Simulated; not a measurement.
# GaH₂ (doublet): correlated methods under varied settings at a displaced geometry (v2)

What do other methods and options give for GaH₂ (doublet) at this geometry, and how long do they take?

The runs use an electronic-structure code, Gaussian basis; the settings change from run to run.

33 further runs of the same task are left out: 6 for a known fault of the program, 11 that didn't finish, 16 set aside as unsound or not needed.

## (1) The system

The geometry is a PBE0/def2-TZVP stationary point (not a proven minimum) with its atoms shifted at random (size 0.100 Å). No spin-orbit coupling is included. The filled d shell of Ga may be among the frozen orbitals whatever the setting's name suggests; the logs give the count.

3 atoms, charge 0, spin multiplicity 2.

Atoms are counted from 1 here; the program's logs count them from 0.

Bond lengths: Ga1–H2 1.596 Å, Ga1–H3 1.587 Å. Angles: H2–Ga1–H3 120.2°.

## (2) CISD/def2-TZVP

Contents of in.yaml:

```yaml
crystal:
  periodic: [false, false, false]
  atoms:
    - {symbol: Ga, position_ang: [0.003556, -0.022009, -0.000211]}
    - {symbol: H, position_ang: [-0.161318, 0.777439, -1.371729]}
    - {symbol: H, position_ang: [-0.084697, 0.745015, 1.386315]}
basis:
  gaussian: {orbitals: def2-TZVP}
magnetization: {spin_polarized: false, initial_magnetization: 1}
correlation: {active_space: {ras: {orbitals: [2, 1, 43], electrons: 5, max_holes: 2, max_particles: 2}, fixed_orbitals: true}}
output: {forces: true}
```

Launch:

```bash
> dft run in.yaml --threads 1 --pin off --events-out ev --progress --plain --max-ram 2393MiB
```

The log of the run:

```text
Functional definition: HF
  name "HF"
  cite "Fock, Z. Phys. 61, 126 (1930) doi:10.1007/BF01340294"
  parent pbe
  exchange = exact_x
  correlation = 0
421 factors; integrals over basis functions are off by at most 1.1e-3 eV
mean field evaluation 1: about -52363.8848 eV, gradient 8.1e0 eV
mean field evaluation 2: about -52363.8855 eV, gradient 8.0e0 eV
mean field evaluation 4: about -52364.4557 eV, gradient 2.1e0 eV
mean field evaluation 8: about -52364.4753 eV, gradient 7.9e-4 eV
mean field -52364.47529625 eV, -1924.3589732211 hartree, gradient 7.9e-6 eV, S^2 0.750000; 0 other end points of the search recorded, 0 dependent functions left out
reference -52364.47529625 eV, -1924.3589732211 hartree; 17, 16 occupied and 43, 44 virtual orbitals, 421 factors
state -52366.65807123 eV, -1924.4391887219 hartree
the calculation of the forces begins
Total energy: -52366.65807123 eV, -1924.4391887219 hartree
Atom 0 at     0.003556    -0.022009    -0.000211 Å, force     0.019352    -0.137067    -0.109395 eV/Å
Atom 1 at    -0.161318     0.777439    -1.371729 Å, force    -0.008331     0.039373    -0.075686 eV/Å
Atom 2 at    -0.084697     0.745015     1.386315 Å, force    -0.011021     0.097694     0.185081 eV/Å
Dipole moment:     0.009181    -0.056258     0.002954 e Å
```

It took 2.1 s on 1 thread of Arm Neoverse V1, shared host.

From the report: 11,586 determinants.

## (3) CCSD on UHF/6-31G

Contents of in.yaml:

```yaml
crystal:
  periodic: [false, false, false]
  atoms:
    - {symbol: Ga, position_ang: [0.003556, -0.022009, -0.000211]}
    - {symbol: H, position_ang: [-0.161318, 0.777439, -1.371729]}
    - {symbol: H, position_ang: [-0.084697, 0.745015, 1.386315]}
basis:
  gaussian: {orbitals: 6-31G, point_charges: [{charge: 0.50, position_ang: [4.585, -0.369, 0.318]}]}
magnetization: {spin_polarized: true, initial_magnetization: 1}
correlation: {method: ccsd, electrons: outside_noble_gas}
scf: {omitted_lower_state_checks: [cluster_reference]}
output: {forces: true}
```

Same command.

The log of the run, cut to the lines that bear on the results:

```text
Functional definition: HF
  name "HF"
  cite "Fock, Z. Phys. 61, 126 (1930) doi:10.1007/BF01340294"
  parent pbe
[...]
316 factors; integrals over basis functions are off by at most 6.2e-4 eV
[...]
mean field -52355.23526648 eV, -1924.0194083902 hartree, gradient 2.6e-6 eV, S^2 0.752210; 0 other end points of the search recorded, 0 dependent functions left out
14 core orbitals not correlated: weight in the atoms' cores, before any rotation towards them, 0.996 or more for the frozen orbitals, at most 0.002 for the correlated occupied ones
reference -52355.23526648 eV, -1924.0194083902 hartree; 3, 2 occupied and 16, 17 virtual orbitals, 316 factors
second order -0.85443507 eV of doubles, -0.00000000 eV of singles
cycle   1  -1.09540022 eV  change   -2.4e-1 eV  update   4.7e-2
[...]
cycle  13  -1.24204585 eV  change   -3.3e-7 eV  update   2.8e-7
[...]
Total energy: -52356.47731233 eV, -1924.0650527333 hartree
Atom 0 at     0.003556    -0.022009    -0.000211 Å, force     0.098837    -0.290709    -0.130512 eV/Å
Atom 1 at    -0.161318     0.777439    -1.371729 Å, force    -0.073785     0.121640    -0.284648 eV/Å
Atom 2 at    -0.084697     0.745015     1.386315 Å, force    -0.051731     0.184690     0.409235 eV/Å
Dipole moment:    -0.088210    -0.043385    -0.004486 e Å
Checks for a lower state left out: cluster_reference
```

It took 0.69 s on 1 thread of Arm Neoverse V1, shared host.

From the report: ⟨S²⟩ of the determinant 0.752 (pure doublet: 0.75); correlation -1.2420 eV; T1 0.013; largest double amplitude 0.04.

## (4) CCSD on ROHF/6-31G*

Contents of in.yaml:

```yaml
crystal:
  periodic: [false, false, false]
  atoms:
    - {symbol: Ga, position_ang: [0.003556, -0.022009, -0.000211]}
    - {symbol: H, position_ang: [-0.161318, 0.777439, -1.371729]}
    - {symbol: H, position_ang: [-0.084697, 0.745015, 1.386315]}
basis:
  gaussian: {orbitals: "6-31G*", fitting: {mean_field: def2-universal-jkfit}, point_charges: [{charge: -0.50, position_ang: [3.253, 0.414, -0.718]}]}
magnetization: {spin_polarized: false, initial_magnetization: 1}
correlation: {method: ccsd, electrons: outside_noble_gas}
```

Launched as before.

The log of the run, cut to the lines that bear on the results:

```text
Functional definition: HF
  name "HF"
  cite "Fock, Z. Phys. 61, 126 (1930) doi:10.1007/BF01340294"
  parent pbe
[...]
302 factors; integrals over basis functions are off by at most 9.4e-2 eV
[...]
mean field -52356.94891914 eV, -1924.0823839638 hartree, gradient 6.0e-7 eV, S^2 0.750000; 1 other end points of the search recorded, 0 dependent functions left out
determinant -52356.94891914 eV, -1924.0823839638 hartree, with singles and doubles -52358.53632995 eV, -1924.1407202350 hartree
determinant -52354.61948886 eV, -1923.9967789799 hartree, with singles and doubles -52356.58150185 eV, -1924.0688816273 hartree
14 core orbitals not correlated: weight in the atoms' cores, before any rotation towards them, 0.999 or more for the frozen orbitals, at most 0.001 for the correlated occupied ones
reference -52356.94891914 eV, -1924.0823839638 hartree; 3, 2 occupied and 22, 23 virtual orbitals, 302 factors
second order -1.13636520 eV of doubles, -0.01642643 eV of singles
cycle   1  -1.58796840 eV  change   -5.0e-2 eV  update   1.7e-2
[...]
cycle   9  -1.60162788 eV  change    6.1e-7 eV  update   2.4e-6
Total energy: -52358.55054702 eV, -1924.1412427026 hartree
```

Run time: 0.6 s. Hardware: 1 thread of Arm Neoverse V1, shared host.

From the report: correlation -1.6016 eV; T1 0.021; largest double amplitude 0.04.

## (5) CCSD on UHF/aug-cc-pVDZ

Contents of in.yaml:

```yaml
crystal:
  periodic: [false, false, false]
  atoms:
    - {symbol: Ga, position_ang: [0.003556, -0.022009, -0.000211]}
    - {symbol: H, position_ang: [-0.161318, 0.777439, -1.371729]}
    - {symbol: H, position_ang: [-0.084697, 0.745015, 1.386315]}
basis:
  gaussian: {orbitals: aug-cc-pVDZ}
magnetization: {spin_polarized: true, initial_magnetization: 1}
correlation: {method: ccsd, electrons: valence}
```

The command is unchanged.

The log of the run, cut to the lines that bear on the results:

```text
Functional definition: HF
  name "HF"
  cite "Fock, Z. Phys. 61, 126 (1930) doi:10.1007/BF01340294"
  parent pbe
[...]
576 factors; integrals over basis functions are off by at most 4.6e-4 eV
[...]
mean field -52363.61418732 eV, -1924.3273280516 hartree, gradient 3.7e-6 eV, S^2 0.755549; 1 other end points of the search recorded, 0 dependent functions left out
determinant -52363.61418732 eV, -1924.3273280516 hartree, with singles and doubles -52366.32893421 eV, -1924.4270931594 hartree
determinant -52361.68662629 eV, -1924.2564914904 hartree, with singles and doubles -52364.59760437 eV, -1924.3634679617 hartree
9 core orbitals not correlated: weight in the atoms' cores, before any rotation towards them, 1.000 or more for the frozen orbitals, at most 0.000 for the correlated occupied ones
reference -52363.61418732 eV, -1924.3273280516 hartree; 8, 7 occupied and 37, 38 virtual orbitals, 576 factors
second order -2.15622515 eV of doubles, -0.00000000 eV of singles
cycle   1  -2.69997344 eV  change   -7.5e-2 eV  update   1.5e-2
[...]
cycle   8  -2.70794615 eV  change   -3.5e-6 eV  update   9.3e-6
Total energy: -52366.32213348 eV, -1924.4268432372 hartree
```

Wall time 2.2 s (1 thread of Arm Neoverse V1, shared host).

From the report: ⟨S²⟩ of the determinant 0.756 (pure doublet: 0.75); correlation -2.7079 eV; T1 0.010; largest double amplitude 0.03.

## (6) BCCD(T)/6-31G

Contents of in.yaml:

```yaml
crystal:
  periodic: [false, false, false]
  atoms:
    - {symbol: Ga, position_ang: [0.003556, -0.022009, -0.000211]}
    - {symbol: H, position_ang: [-0.161318, 0.777439, -1.371729]}
    - {symbol: H, position_ang: [-0.084697, 0.745015, 1.386315]}
basis:
  gaussian: {orbitals: 6-31G}
magnetization: {spin_polarized: false, initial_magnetization: 1}
hamiltonian: {xc: {name: B3LYP}}
correlation: {method: bccd_t, electrons: valence}
scf: {lower_state_search: full}
output: {forces: true}
```

Same command.

The log of the run, cut to the lines that bear on the results:

```text
Functional definition: B3LYP
  name "B3LYP"
  cite "Stephens, Devlin, Chabalowski & Frisch, J. Phys. Chem. 98, 11623 (1994) doi:10.1021/j100096a001"
  cite "Becke, Phys. Rev. A 38, 3098 (1988) doi:10.1103/PhysRevA.38.3098"
  cite "Lee, Yang & Parr, Phys. Rev. B 37, 785 (1988) doi:10.1103/PhysRevB.37.785"
  cite "Vosko, Wilk & Nusair, Can. J. Phys. 58, 1200 (1980) doi:10.1139/p80-159"
[...]
316 factors; integrals over basis functions are off by at most 6.2e-4 eV
[...]
mean field -52400.65037888 eV, -1925.6883829874 hartree, gradient 6.8e-6 eV, S^2 0.750000; 3 other end points of the search recorded, 0 dependent functions left out
[...]
9 core orbitals not correlated: weight in the atoms' cores, before any rotation towards them, 1.000 or more for the frozen orbitals, at most 0.000 for the correlated occupied ones
reference -52354.96730306 eV, -1924.0095609159 hartree; 8, 7 occupied and 16, 17 virtual orbitals, 316 factors
second order -5.67006441 eV of doubles, -0.23080576 eV of singles
cycle   1  -5.44275135 eV  change    4.5e-1 eV  update   5.8e-2
[...]
cycle  12  -5.69772450 eV  change    1.2e-6 eV  update   6.6e-7
perturbative correction -0.08368712 eV, -0.0030754448 hartree
[...]
Total energy: -52360.74871467 eV, -1924.2220238739 hartree
Atom 0 at     0.003556    -0.022009    -0.000211 Å, force     0.040071    -0.263477    -0.099307 eV/Å
Atom 1 at    -0.161318     0.777439    -1.371729 Å, force    -0.022894     0.107346    -0.213366 eV/Å
Atom 2 at    -0.084697     0.745015     1.386315 Å, force    -0.017177     0.156131     0.312673 eV/Å
Dipole moment:     0.008399    -0.051415     0.003028 e Å
```

It took 3.7 s on 1 thread of Arm Neoverse V1, shared host.

From the report: correlation -5.7814 eV; largest double amplitude 0.04.

## (7) BCCD(T) on UHF/aug-cc-pVDZ

Contents of in.yaml:

```yaml
crystal:
  periodic: [false, false, false]
  atoms:
    - {symbol: Ga, position_ang: [0.003556, -0.022009, -0.000211]}
    - {symbol: H, position_ang: [-0.161318, 0.777439, -1.371729]}
    - {symbol: H, position_ang: [-0.084697, 0.745015, 1.386315]}
basis:
  gaussian: {orbitals: aug-cc-pVDZ}
magnetization: {spin_polarized: true, initial_magnetization: 1}
correlation: {method: bccd_t, electrons: valence}
```

Same command.

The log of the run, cut to the lines that bear on the results:

```text
Functional definition: HF
  name "HF"
  cite "Fock, Z. Phys. 61, 126 (1930) doi:10.1007/BF01340294"
  parent pbe
[...]
576 factors; integrals over basis functions are off by at most 4.6e-4 eV
[...]
mean field -52363.61418732 eV, -1924.3273280516 hartree, gradient 3.7e-6 eV, S^2 0.755549; 1 other end points of the search recorded, 0 dependent functions left out
determinant -52363.61418732 eV, -1924.3273280516 hartree, with singles and doubles -52366.32893421 eV, -1924.4270931594 hartree
determinant -52361.68662629 eV, -1924.2564914904 hartree, with singles and doubles -52364.59760437 eV, -1924.3634679617 hartree
9 core orbitals not correlated: weight in the atoms' cores, before any rotation towards them, 1.000 or more for the frozen orbitals, at most 0.000 for the correlated occupied ones
reference -52363.61418732 eV, -1924.3273280516 hartree; 8, 7 occupied and 37, 38 virtual orbitals, 576 factors
second order -2.15622515 eV of doubles, -0.00000000 eV of singles
cycle   1  -2.69619009 eV  change   -7.2e-2 eV  update   1.5e-2
[...]
cycle   8  -2.70128569 eV  change   -1.6e-6 eV  update   9.9e-6
perturbative correction -0.08558073 eV, -0.0031450340 hartree
Total energy: -52366.40105374 eV, -1924.4297435036 hartree
```

Run time: 3.2 s. Hardware: 1 thread of Arm Neoverse V1, shared host.

From the report: ⟨S²⟩ of the determinant 0.756 (pure doublet: 0.75); correlation -2.7869 eV; largest double amplitude 0.03.

## (8) BCCD(T) on ROHF/6-31G

Contents of in.yaml:

```yaml
crystal:
  periodic: [false, false, false]
  atoms:
    - {symbol: Ga, position_ang: [0.003556, -0.022009, -0.000211]}
    - {symbol: H, position_ang: [-0.161318, 0.777439, -1.371729]}
    - {symbol: H, position_ang: [-0.084697, 0.745015, 1.386315]}
basis:
  gaussian: {orbitals: 6-31G}
magnetization: {spin_polarized: false, initial_magnetization: 1}
correlation: {method: bccd_t, electrons: all, diis_vectors: 4}
output: {forces: true}
```

Launched as before.

The log of the run, cut to the lines that bear on the results:

```text
Functional definition: HF
  name "HF"
  cite "Fock, Z. Phys. 61, 126 (1930) doi:10.1007/BF01340294"
  parent pbe
[...]
316 factors; integrals over basis functions are off by at most 6.2e-4 eV
[...]
mean field -52355.28350066 eV, -1924.0211809635 hartree, gradient 2.6e-6 eV, S^2 0.750000; 1 other end points of the search recorded, 0 dependent functions left out
determinant -52355.28350066 eV, -1924.0211809635 hartree, with singles and doubles -52361.78978455 eV, -1924.2602824863 hartree
determinant -52353.36623739 eV, -1923.9507228380 hartree, with singles and doubles -52360.16267609 eV, -1924.2004873535 hartree
reference -52355.28350066 eV, -1924.0211809635 hartree; 17, 16 occupied and 16, 17 virtual orbitals, 316 factors
second order -6.77456083 eV of doubles, -0.00951269 eV of singles
cycle   1  -6.49520438 eV  change    1.1e-2 eV  update   4.6e-3
[...]
cycle  11  -6.49055379 eV  change    5.5e-7 eV  update   4.7e-7
perturbative correction -0.12745321 eV, -0.0046838192 hartree
[...]
Total energy: -52361.90150766 eV, -1924.2643882350 hartree
Atom 0 at     0.003556    -0.022009    -0.000211 Å, force     0.043530    -0.285093    -0.100817 eV/Å
Atom 1 at    -0.161318     0.777439    -1.371729 Å, force    -0.025212     0.118059    -0.235951 eV/Å
Atom 2 at    -0.084697     0.745015     1.386315 Å, force    -0.018318     0.167035     0.336768 eV/Å
Dipole moment:     0.008654    -0.052989     0.003012 e Å
```

Wall time 8.5 s (1 thread of Arm Neoverse V1, shared host).

From the report: correlation -6.6180 eV; largest double amplitude 0.04.

## (9) CCSD on ROHF/aug-cc-pVDZ

Edit in.yaml of step 8 so:

```diff
@@ -7,5 +7,6 @@
 basis:
-  gaussian: {orbitals: 6-31G}
+  gaussian: {orbitals: aug-cc-pVDZ}
 magnetization: {spin_polarized: false, initial_magnetization: 1}
-correlation: {method: bccd_t, electrons: all, diis_vectors: 4}
+correlation: {method: ccsd, electrons: outside_noble_gas}
+accuracy: high
 output: {forces: true}
```

Same command.

The log of the run, cut to the lines that bear on the results:

```text
Functional definition: HF
  name "HF"
  cite "Fock, Z. Phys. 61, 126 (1930) doi:10.1007/BF01340294"
  parent pbe
[...]
1033 factors; integrals over basis functions are off by at most 4.2e-9 eV
[...]
mean field -52363.57406250 eV, -1924.3258534917 hartree, gradient 8.4e-9 eV, S^2 0.750000; 1 other end points of the search recorded, 0 dependent functions left out
determinant -52363.57406250 eV, -1924.3258534917 hartree, with singles and doubles -52365.72320765 eV, -1924.4048331189 hartree
determinant -52361.56417315 eV, -1924.2519914204 hartree, with singles and doubles -52364.00703340 eV, -1924.3417648786 hartree
14 core orbitals not correlated: weight in the atoms' cores, before any rotation towards them, 0.999 or more for the frozen orbitals, at most 0.001 for the correlated occupied ones
reference -52363.57406250 eV, -1924.3258534917 hartree; 3, 2 occupied and 37, 38 virtual orbitals, 1033 factors
second order -1.58584718 eV of doubles, -0.01861654 eV of singles
cycle   1  -2.13061683 eV  change   -9.4e-2 eV  update   1.7e-2
[...]
cycle  21  -2.14128182 eV  change   1.4e-10 eV  update  3.5e-10
[...]
Total energy: -52365.71534432 eV, -1924.4045441471 hartree
Atom 0 at     0.003556    -0.022009    -0.000211 Å, force     0.029729    -0.200775    -0.106814 eV/Å
Atom 1 at    -0.161318     0.777439    -1.371729 Å, force    -0.015246     0.072802    -0.133858 eV/Å
Atom 2 at    -0.084697     0.745015     1.386315 Å, force    -0.014483     0.127973     0.240672 eV/Å
Dipole moment:     0.009244    -0.056607     0.003184 e Å
```

Wall time 7.5 s (1 thread of Arm Neoverse V1, shared host).

From the report: correlation -2.1413 eV; T1 0.020; largest double amplitude 0.03.

## (10) CCSDT on ROHF/def2-mTZVP

Edit in.yaml of step 9 so:

```diff
@@ -7,6 +7,6 @@
 basis:
-  gaussian: {orbitals: aug-cc-pVDZ}
+  gaussian: {orbitals: def2-mTZVP}
 magnetization: {spin_polarized: false, initial_magnetization: 1}
-correlation: {method: ccsd, electrons: outside_noble_gas}
+correlation: {method: ccsdt, electrons: valence}
 accuracy: high
-output: {forces: true}
+scf: {omitted_lower_state_checks: [cluster_reference]}
```

Launched as before.

The log of the run, cut to the lines that bear on the results:

```text
Functional definition: HF
  name "HF"
  cite "Fock, Z. Phys. 61, 126 (1930) doi:10.1007/BF01340294"
  parent pbe
[...]
701 factors; integrals over basis functions are off by at most 4.3e-9 eV
[...]
mean field -52364.36123709 eV, -1924.3547816242 hartree, gradient 1.4e-8 eV, S^2 0.750000; 0 other end points of the search recorded, 0 dependent functions left out
9 core orbitals not correlated: weight in the atoms' cores, before any rotation towards them, 1.000 or more for the frozen orbitals, at most 0.000 for the correlated occupied ones
reference -52364.36123709 eV, -1924.3547816242 hartree; 8, 7 occupied and 25, 26 virtual orbitals, 701 factors
second order -4.64032391 eV of doubles, -0.02217473 eV of singles
cycle   1  -4.56931610 eV  change    9.4e-2 eV  update   8.4e-2
[...]
cycle  25  -5.10749125 eV  change  -4.8e-10 eV  update   1.0e-9
Total energy: -52369.46872834 eV, -1924.5424784656 hartree
Checks for a lower state left out: cluster_reference
```

Run time: 17 s. Hardware: 1 thread of Arm Neoverse V1, shared host; peak memory 0.29 GiB.

From the report: correlation -5.1075 eV; T1 0.017; largest double amplitude 0.05.

## (11) The runs in one table

Where basis and cores are those of an earlier FCI/aug-cc-pVDZ run (-52365.7627 eV), and the state is the same kind, the miss against it is given.

| level | correlated | functions | energy (eV) | from FCI (meV) | time |
| --- | --- | --- | --- | --- | --- |
| CISD/def2-TZVP | outside noble gas | 60 | -52366.6581 |  | 2.1 s |
| CCSD on UHF/6-31G (beside a point charge) | outside noble gas | 33 | -52356.4773 |  | 0.69 s |
| CCSD on ROHF/6-31G* (beside a point charge) | outside noble gas | 39 | -52358.5505 |  | 0.6 s |
| CCSD on UHF/aug-cc-pVDZ | valence | 54 | -52366.3221 |  | 2.2 s |
| BCCD(T)/6-31G (on B3LYP orbitals) | valence | 33 | -52360.7487 |  | 3.7 s |
| BCCD(T) on UHF/aug-cc-pVDZ | valence | 54 | -52366.4011 |  | 3.2 s |
| BCCD(T) on ROHF/6-31G | all | 33 | -52361.9015 |  | 8.5 s |
| CCSD on ROHF/aug-cc-pVDZ | outside noble gas | 54 | -52365.7153 | 47.3 | 7.5 s |
| CCSDT on ROHF/def2-mTZVP | valence | 42 | -52369.4687 |  | 17 s |

## (12) Summary of results

| quantity | value |
| --- | --- |
| runs | 9 |
| quickest | CCSD on ROHF/6-31G* (beside a point charge), 0.6 s |
| slowest | CCSDT on ROHF/def2-mTZVP, 17 s |

In words: Total energies in different bases, with other cores or another treatment of relativity can't be set against each other. CCSDT on ROHF/def2-mTZVP took 28 times as long as CCSD on ROHF/6-31G* (beside a point charge); the jobs differ in more than the method.
